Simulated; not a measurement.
**NaB (Fm-3m): test of the smearing width in Python**

A script is to give a test of the smearing width; the system is NaB (Fm-3m).

Program: an electronic-structure code, driven from Python. Level of theory: DFT PBE, plane waves, PAW. These are calculated values, not measurements.

### 1 The system

It takes space group Fm-3m (No. 225, cubic). The conventional cell has a = 5.368 Å, b = 5.368 Å, c = 5.368 Å, α = 90.00°, β = 90.00°, γ = 90.00°. Na (site symmetry m-3m) has 6 B at 2.68 Å as nearest neighbours. Around B (site symmetry m-3m) lie 6 Na at 2.68 Å.

No structure file is read: the coordinates are typed or built in the script.

### 2 The script

nab_smear.py

```python
# -*- coding: utf-8 -*-
"""How the energy of NaB depends on the smearing."""

import dft as az
import matplotlib.pyplot as plt

xtal = (
    az.Lattice.of((0.0, 2.683869, 2.683869), (2.683869, 0.0, 2.683869), (2.683869, 2.683869, 0.0))
    .atom("Na", (0.0, 0.0, 0.0))
    .atom("B", (0.5, 0.5, 0.5))
)

job = xtal.calculation()
job = job.pseudopotentials("paw")
job = job.kpoints(density=4.1)
job = job.stress()

rows = []
for value in [0.25, 0.15, 0.1, 0.05, 0.025]:
    report = job.occupations("cold", width=value).run(threads=1, backend="cpu").report
    rows.append((value, report["free_energy_ev"] / len(report["lattice"]["sites"]), report["n_iterations"], sum(report["stress_gpa"][i][i] for i in range(3)) / 3, report["n_kpoints"]))

print("  width (eV)   F/atom (eV)    iterations       P (GPa)      k-points")
for row in rows:
    print(f"{str(row[0]):>12s}  {row[1]:12.5f}  {row[2]:12d}  {row[3]:12.3f}  {row[4]:12d}")

# differences from the last row
for row in rows[:-1]:
    shift = 1000 * (row[1] - rows[-1][1])
    print(f"{row[0]}: {shift:+.2f} meV/atom" + ("  (within 5 meV)" if abs(shift) < 5 else ""))
plt.figure(figsize=(4.5, 3))
plt.plot([str(row[0]) for row in rows], [1000 * (row[1] - rows[-1][1]) for row in rows], "o-")
plt.xlabel("width (eV)")
plt.ylabel("F - F(last) (meV/atom)")
plt.tight_layout()
plt.savefig("smear.png", dpi=100)
```

### 3 What the engine is handed

The engine receives this input (first run):

```yaml
crystal:
  lattice:
    - [0.0, 2.683869, 2.683869]
    - [2.683869, 0.0, 2.683869]
    - [2.683869, 2.683869, 0.0]
  atoms:
    - { symbol: Na, position: [0.0, 0.0, 0.0] }
    - { symbol: B, position: [0.5, 0.5, 0.5] }
kpoints:
  mp_grid:
    kspacing: 0.24390243902439027
hamiltonian:
  pseudopotentials:
    kind: paw
scf:
  occupations:
    method: cold
    width: 0.25
output:
  stress: true
```

### 4 Running it

The run is started by

```console
$ python nab_smear.py
```

Output:

```text
DeckWarning: basis.ecutwfc = 420 eV, auto-derived from the records' recommended cutoffs: set by Na (normal level)
  width (eV)   F/atom (eV)    iterations       P (GPa)      k-points
        0.25    -819.31085             6         0.130            35
        0.15    -819.31039             6         0.073            35
         0.1    -819.31045             6         0.056            35
        0.05    -819.31039             6         0.107            35
       0.025    -819.31017             5         0.130            35
0.25: -0.68 meV/atom  (within 5 meV)
0.15: -0.22 meV/atom  (within 5 meV)
0.1: -0.27 meV/atom  (within 5 meV)
0.05: -0.22 meV/atom  (within 5 meV)
```

(Warnings from the package without file and line.)

Wall time 8.4 s (1 thread of Arm Neoverse N1, shared host); peak memory 0.38 GiB.

### 5 Inputs of later runs

The engine's inputs for some of the other runs:

Run 2, against run 1:

```diff
@@ -18 +18 @@
-    width: 0.25
+    width: 0.15
```

Run 3, against run 1:

```diff
@@ -18 +18 @@
-    width: 0.25
+    width: 0.1
```

Run 5, against run 1:

```diff
@@ -18 +18 @@
-    width: 0.25
+    width: 0.025
```

### 6 Run by run

The 5 runs, in the order started:

| run | width (eV) | energy from run 5 (meV/atom) | the same at zero width (meV/atom) | pressure (GPa) | SCF cycles | CPU time (s) |
| --- | --- | --- | --- | --- | --- | --- |
| 1 | 0.25 | -0.68 | -0.04 | 0.13 | 6 | 1.3 |
| 2 | 0.15 | -0.22 | -0.26 | 0.07 | 6 | 1.1 |
| 3 | 0.1 | -0.27 | -0.44 | 0.06 | 6 | 1.1 |
| 4 | 0.05 | -0.22 | -0.14 | 0.11 | 6 | 1.2 |
| 5 | 0.025 | 0.00 | 0.00 | 0.13 | 5 | 1.1 |

Energies are free energies F = E - TS of the smeared occupations. 

### 7 Results

| quantity | value |
| --- | --- |
| runs compared | 5 |
| last run but one, from the last | -0.22 meV/atom |
| within 5 meV/atom of the last run from | 0.25 |

Going from 0.025 to 0.25 eV changes F by -0.7 meV an atom. This scheme is built to cancel the term in the square of the width, so the shifts stay small and are partly the mesh's error. Notes:
- For a metal this k-point mesh is coarse: on a finer one energies can move by several to tens of meV an atom and pressures by half a GPa or more, differences at one mesh by less.
- The narrowest width needs the finest mesh, so the last row is no converged reference.
- Pressure is positive in compression.
- No functional is typed, so the default, PBE, holds.
- The structure comes from a database of computed cells and needn't be a stable or known phase.
